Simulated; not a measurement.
# PbF2: stress in a strained cell

Aim: deform PbF2 (zz strain of -1 %) and compute stress, forces and field gradients with LAPW, PAW and all-electron datasets made for the crystal.

Method: DFT LDA, scalar-relativistic.

## 1. The system as given

Symmetry: Fm-3m, No. 225, cubic system. The conventional cell has a = 5.940 Å, b = 5.940 Å, c = 5.940 Å, α = 90.00°, β = 90.00°, γ = 90.00°. Pb (site symmetry m-3m) is surrounded by 8 F at 2.57 Å. Around F (site symmetry -43m) lie 4 Pb at 2.57 Å.

Coordinates:

```
Pb F
1.0
     0.00000    2.96985    2.96985
     2.96985    0.00000    2.96985
     2.96985    2.96985    0.00000
Pb F
1 2
Direct
  0.00000 0.00000 0.00000
  0.25000 0.25000 0.25000
  0.75000 0.75000 0.75000
```

Atoms are numbered in the order of the input: Pb1, F2, F3.

## 2. After the deformation

Space group Fm-3m before, I4/mmm after.

## 3. All-electron LAPW

input.yaml

```yaml
crystal:
  lattice:
    - [0.0, 2.96985, 2.9401515]
    - [2.96985, 0.0, 2.9401515]
    - [2.96985, 2.96985, 0.0]
  atoms:
    - { symbol: Pb, position: [0.0, 0.0, 0.0] }
    - { symbol: F, position: [0.25, 0.25, 0.25] }
    - { symbol: F, position: [0.75, 0.75, 0.75] }
kpoints:
  mp_grid: { grid: [7, 7, 7] }
  band_path:
    path:
      - [0.0, 0.0, 0.0]
      - [0.0, 0.5, 0.5]
      - [0.25, 0.75, 0.5]
      - [0.0, 0.5, 0.0]
      - [0.0, 0.0, 0.0]
      - [0.5, 0.5, 0.0]
      - [0.3775380063, 0.6224619937, 0.0]
      - [-0.3775380063, 0.3775380063, 0.0]
      - [0.0, 0.0, 0.0]
    npoints: 5
scf:
  occupations: { method: fermi_dirac, width: 0.03 }
hamiltonian:
  xc: lda
  pseudopotentials: { kind: all_electron, lapw: { basis_error: 0.0005 } }
output:
  forces: true
  stress: true
  eigenvalues: true
```

Started as:

```
$ dft run input.yaml --threads 1 --pin off --max-ram 4096MiB --backend cpu --events-out ev --progress --plain --runs-dir out
```

The log of the run (excerpt; [...] marks lines left out):

```text
LAPW: plane waves up to 8.597 Å⁻¹, error target 5.0e-4 eV per atom; small_component_spin mean_spin; F in spheres of 1.150 Å, 7 of its electrons in bands, Dirac shells []; Pb in spheres of 1.414 Å, 46 of its electrons in bands, Dirac shells []
[...]
Pseudopotentials: kind: all_electron
Pseudopotential: Pb, LAPW, valence charge 46, Koelling and Harmon's equation, gaussian nucleus
Pseudopotential: F, LAPW, valence charge 7, Koelling and Harmon's equation, gaussian nucleus
Functional definition: SPW92
[...]
Crystal: 3 atoms, lattice volume = 51.864 Å³
Basis set: ecut = 281.56570536036327 eV, 537 PW (Γ), exchange–correlation at level 2
Bands: 36, of which v1, the nominal top of the filled ones, is band 30 counted from 1 (29 counted from 0)
Symmetry: 16 space group operations
Space group: I4/mmm (ITA 139), of the structure as read, at distance tolerance 3.7e-5 Å
k-points: 40 of 343
[...]
SCF iter   1: F=—  HF=-573174.392251 eV  |F-HF|=—  |Δ(HF+E_count)|=         —  Δρ=5.01e-2  dr2=1.91e0  ethr=3.18e-3  ⟨swp⟩=2.0  Hψ=8364  notcnv=0
[...]
the basis was enlarged: its passes take 64.6 KiB over the memory plan, 1 of 1 planned eigensolver slots
[...]
SCF iter   8: F=-573172.582314 eV  HF=-573172.582314 eV  |F-HF|=1.13e-8  |Δ(HF+E_count)|=   4.34e-7  Δρ=3.95e-6  dr2=1.20e-8  ethr=1.74e-9  ⟨swp⟩=2.0  Hψ=4160  notcnv=0
[...]
NSCF: frozen V_eff on 41 k-points
SCF converged after 8 iterations
Free energy (F): -573172.582314 eV
[...]
E sigma→0 (E₀):  -573172.582314 eV
Fermi energy:    9.516372 eV
[...]
--- Forces (eV/Å), atoms counted from 1 ---
  atom   1  Pb    -0.00000000    -0.00000000     0.00000000
  atom   2  F      0.00000000     0.00000000     0.00000000
  atom   3  F     -0.00000000     0.00000000     0.00000000
[...]
--- Stress (GPa, compression-positive) ---
       -4.433751       0.000000       0.000000
        0.000000      -4.433751       0.000000
        0.000000       0.000000      -3.871518
  P = ⅓ Tr σ = -4.2463 GPa (-42.463 kbar)
--- Band table (eV; the first three rows and the last of 40) ---
[...]
```

Wall time 8 s (1 thread of AMD EPYC 9R45 (Zen 5), shared host); peak memory 0.42 GiB.

This run gives: pressure -4.25 GPa; gap 4.21 eV, indirect from P to M.

## 4. PAW with frozen cores

input.yaml

```yaml
crystal:
  lattice:
    - [0.0, 2.96985, 2.9401515]
    - [2.96985, 0.0, 2.9401515]
    - [2.96985, 2.96985, 0.0]
  atoms:
    - { symbol: Pb, position: [0.0, 0.0, 0.0] }
    - { symbol: F, position: [0.25, 0.25, 0.25] }
    - { symbol: F, position: [0.75, 0.75, 0.75] }
kpoints:
  mp_grid: { grid: [7, 7, 7] }
scf:
  occupations: { method: fermi_dirac, width: 0.03 }
hamiltonian:
  xc: lda
  pseudopotentials: { kind: paw }
output:
  forces: true
  stress: true
  eigenvalues: true
  efg: { contact_densities: true }
  write_density: true
  write_potential: true
  elf: true
  volumetric_format: npy
```

Started as:

```
$ dft run input.yaml --threads 1 --pin off --max-ram 4096MiB --backend cpu --events-out ev --progress --plain --runs-dir out
```

The log of the run (excerpt; [...] marks lines left out):

```text
Pb: output.efg is read without spin–orbit coupling, which moves field gradients at and beside such atoms by some per cent and up to a factor of two; PAW files take it under magnetization.noncollinear and magnetization.spin_orbit
[...]
Pseudopotentials: kind: paw
Pseudopotential: Pb, paw, valence charge 14, recommended cutoff 420 eV (normal)
Pseudopotential: F, paw, valence charge 7, recommended cutoff 420 eV (normal)
[... 1 set-up line as earlier in the session ...]
[...]
Crystal: 3 atoms, lattice volume = 51.864 Å³
Basis set: ecut = 420 eV, 965 PW (Γ)
Bands: 18, of which v1, the nominal top of the filled ones, is band 14 counted from 1 (13 counted from 0)
[... 2 set-up lines as earlier in the session ...]
k-points: 40 of 343
[...]
       -4.467899       0.000000       0.000000
        0.000000      -4.467899      -0.000000
        0.000000      -0.000000      -3.904610
  P = ⅓ Tr σ = -4.2801 GPa (-42.801 kbar)
--- PAW observables at the nuclei: V_zz in 10²¹ V/m², potentials from the cell's mean, atoms counted from 1 ---
  atom   1  Pb V_zz =    +0.555386   η = 0.0000   by run symmetry: allowed
            electrostatic potential = -17476.683512 V   contact ρ = 16469528.367629 e/Å³
  atom   2  F  V_zz =    -0.207937   η = 0.0000   by run symmetry: allowed
            electrostatic potential = -739.949003 V   contact ρ = 3086.368217 e/Å³
  atom   3  F  V_zz =    -0.207937   η = 0.0000   by run symmetry: allowed
            electrostatic potential = -739.949003 V   contact ρ = 3086.368217 e/Å³
--- Band table (eV; the first three rows and the last of 40) ---
  k-point 0: bands = ["-16.1207", "-15.4448", "-9.6651", "-9.6651", "-9.6585", "-9.5882", "-9.5856", "-0.1057", "2.0978", "2.1195", "2.1195", "2.5898", "2.5898", "2.6606", "11.1833", "11.2270", "11.2270", "14.8878"]
[...]
```

It took 2.4 s on 1 thread of AMD EPYC 9R45 (Zen 5), shared host; peak memory 0.45 GiB.

Read from it: pressure -4.28 GPa; gap on the k mesh 4.26 eV (an odd mesh misses the zone boundary); Vzz Pb1 0.56 (η = 0.00), F2 -0.21 (η = 0.00) (10²¹ V/m²).

The fields are shown in the conventional cell of this run's space group, carried over from its grid by interpolation.

Density in a lattice plane of the grid's cell (edges 4.20 and 5.88 Å, at 0.000 of the third edge), which holds Pb and F.

Values in e/Å³, 12 rows by 8 columns:
```
 4.71  2.20  0.38  0.20  0.31  0.20  0.38  2.20
 0.70  0.40  0.23  1.11  3.77  1.11  0.23  0.40
 0.10  0.08  0.23  3.21 13.33  3.21  0.23  0.08
 0.02  0.03  0.12  1.06  3.80  1.06  0.12  0.03
 0.01  0.01  0.04  0.16  0.31  0.16  0.04  0.01
 0.00  0.01  0.02  0.05  0.07  0.05  0.02  0.01
 0.01  0.01  0.04  0.16  0.31  0.16  0.04  0.01
 0.02  0.03  0.12  1.06  3.80  1.06  0.12  0.03
 0.10  0.08  0.23  3.21 13.33  3.21  0.23  0.08
 0.70  0.40  0.23  1.11  3.77  1.11  0.23  0.40
 4.71  2.20  0.38  0.20  0.31  0.20  0.38  2.20
10.20  4.25  0.57  0.10  0.07  0.10  0.57  4.25
```
Columns run along the first of these edges and rows up along the second, over one cell in 8 and 12 even steps from the bottom left corner. Atoms in the plane (fractional): Pb at (0.00, 0.00), F at (0.50, 0.75), F at (0.50, 0.25).

ELF in the same plane.

Values, 12 rows by 8 columns:
```
0.14 0.37 0.25 0.19 0.46 0.19 0.25 0.37
0.46 0.35 0.13 0.75 0.81 0.75 0.13 0.35
0.21 0.09 0.32 0.80 0.46 0.80 0.32 0.09
0.02 0.03 0.32 0.77 0.80 0.77 0.32 0.03
0.00 0.01 0.09 0.32 0.46 0.32 0.09 0.01
0.00 0.00 0.01 0.02 0.03 0.02 0.01 0.00
0.00 0.01 0.09 0.32 0.46 0.32 0.09 0.01
0.02 0.03 0.32 0.77 0.80 0.77 0.32 0.03
0.21 0.09 0.32 0.80 0.46 0.80 0.32 0.09
0.46 0.35 0.13 0.75 0.81 0.75 0.13 0.35
0.14 0.37 0.25 0.19 0.46 0.19 0.25 0.37
0.02 0.17 0.39 0.06 0.03 0.06 0.39 0.17
```
Columns run along the first of these edges and rows up along the second, over one cell in 8 and 12 even steps from the bottom left corner. Atoms in the plane (fractional): Pb at (0.00, 0.00), F at (0.50, 0.75), F at (0.50, 0.25).

Both are smooth fields of the valence electrons: close to the nuclei they are not physical.

The highest ELF values outside the cores: 0.81 in the shell around F, 0.6 Å from F.

## 5. All-electron PAW on datasets made for the crystal

input.yaml, as its differences from that of step 4:

```diff
@@ -15,3 +15,3 @@
   xc: lda
-  pseudopotentials: { kind: paw }
+  pseudopotentials: { kind: all_electron, datasets: crystal }
 output:
@@ -21,5 +21 @@
   efg: { contact_densities: true }
-  write_density: true
-  write_potential: true
-  elf: true
-  volumetric_format: npy
```

Started as:

```
$ dft run input.yaml --threads 1 --pin off --max-ram 4096MiB --backend cpu --events-out ev --progress --plain --runs-dir out
```

The log of the run (excerpt; [...] marks lines left out):

```text
[...]
Pb: output.efg is read without spin–orbit coupling, which moves field gradients at and beside such atoms by some per cent and up to a factor of two; PAW files take it under magnetization.noncollinear and magnetization.spin_orbit
[...]
[... 1 set-up line as earlier in the session ...]
Pseudopotential: Pb, paw, valence charge 22, recommended cutoff 280 eV (normal), Koelling and Harmon's equation, gaussian nucleus
Pseudopotential: F, paw, valence charge 7, recommended cutoff 280 eV (normal), Koelling and Harmon's equation, gaussian nucleus
[... 1 set-up line as earlier in the session ...]
[...]
Crystal: 3 atoms, lattice volume = 51.864 Å³
Basis set: ecut = 280 eV, 537 PW (Γ)
Bands: 18, of which v1, the nominal top of the filled ones, is band 14 counted from 1 (13 counted from 0)
[... 2 set-up lines as earlier in the session ...]
[...]
        0.000000      -4.434289       0.000000
        0.000000       0.000000      -3.872387
  P = ⅓ Tr σ = -4.2470 GPa (-42.470 kbar)
  It holds what live shells' own plane waves past their cutoff add
--- PAW observables at the nuclei: V_zz in 10²¹ V/m², potentials from the cell's mean, atoms counted from 1 ---
  atom   1  Pb V_zz =    +0.593381   η = 0.0000   by run symmetry: allowed
            electrostatic potential = -17469.856491 V   contact ρ = 16457746.384433 e/Å³
  atom   2  F  V_zz =    -0.206520   η = 0.0000   by run symmetry: allowed
            electrostatic potential = -737.904864 V   contact ρ = 3087.358700 e/Å³
  atom   3  F  V_zz =    -0.206520   η = 0.0000   by run symmetry: allowed
            electrostatic potential = -737.904864 V   contact ρ = 3087.358700 e/Å³
--- Band table (eV; the first three rows and the last of 40) ---
  k-point 0: bands = ["-13.3748", "-12.6995", "-6.9226", "-6.9226", "-6.9164", "-6.8450", "-6.8429", "2.6387", "4.8430", "4.8646", "4.8646", "5.3360", "5.3360", "5.4071", "13.9277", "13.9712"]
[...]
```

Run time: 2.8 s. Hardware: 1 thread of AMD EPYC 9R45 (Zen 5), shared host; peak memory 0.54 GiB.

In short: pressure -4.25 GPa; gap on the k mesh 4.24 eV (an odd mesh misses the zone boundary); Vzz Pb1 0.59 (η = 0.00), F2 -0.21 (η = 0.00) (10²¹ V/m²).

## 6. Side by side

Stress (GPa, compression positive):

```tsv
method	xx	yy	zz	yz	xz	xy
LAPW	-4.43	-4.43	-3.87	0.00	0.00	0.00
PAW	-4.47	-4.47	-3.90	0.00	0.00	0.00
crystal datasets	-4.43	-4.43	-3.87	0.00	0.00	0.00
```

| method | pressure (GPa) | gap on the k mesh (eV) | Vzz Pb1 (10²¹ V/m²) | Vzz F2 (10²¹ V/m²) | SCF cycles, by the record's count |
| --- | --- | --- | --- | --- | --- |
| LAPW | -4.25 | 4.24 | – | – | 8 |
| PAW | -4.28 | 4.26 | 0.56 | -0.21 | 6 |
| crystal datasets | -4.25 | 4.24 | 0.59 | -0.21 | 8 |

## 7. What came out

```
                                 quantity                                              value
                                 pressure  LAPW -4.25, PAW -4.28, crystal datasets -4.25 GPa
largest shear or deviatoric stress (LAPW)                                           0.37 GPa
```

What this shows: The largest part of the stress beyond the pressure is 0.37 GPa in size, in the zz component; the atoms are carried along and not relaxed. No run of the undeformed cell stands beside it, so pressure and stress hold what the given cell had before the change, as far as its symmetry allows. PAW: stress within 0.04 GPa of LAPW. Crystal datasets: stress within 0.01 GPa of LAPW. Spin-orbit coupling is left out, though the cell holds Pb; in elements this heavy it can shift bands and gaps by tenths of an eV.

These are semilocal Kohn-Sham gaps, which aren't the measured quantity. Such gaps usually fall short of the measured ones; spin-orbit coupling, left out here, narrows gaps with Pb, so the two errors partly cancel.
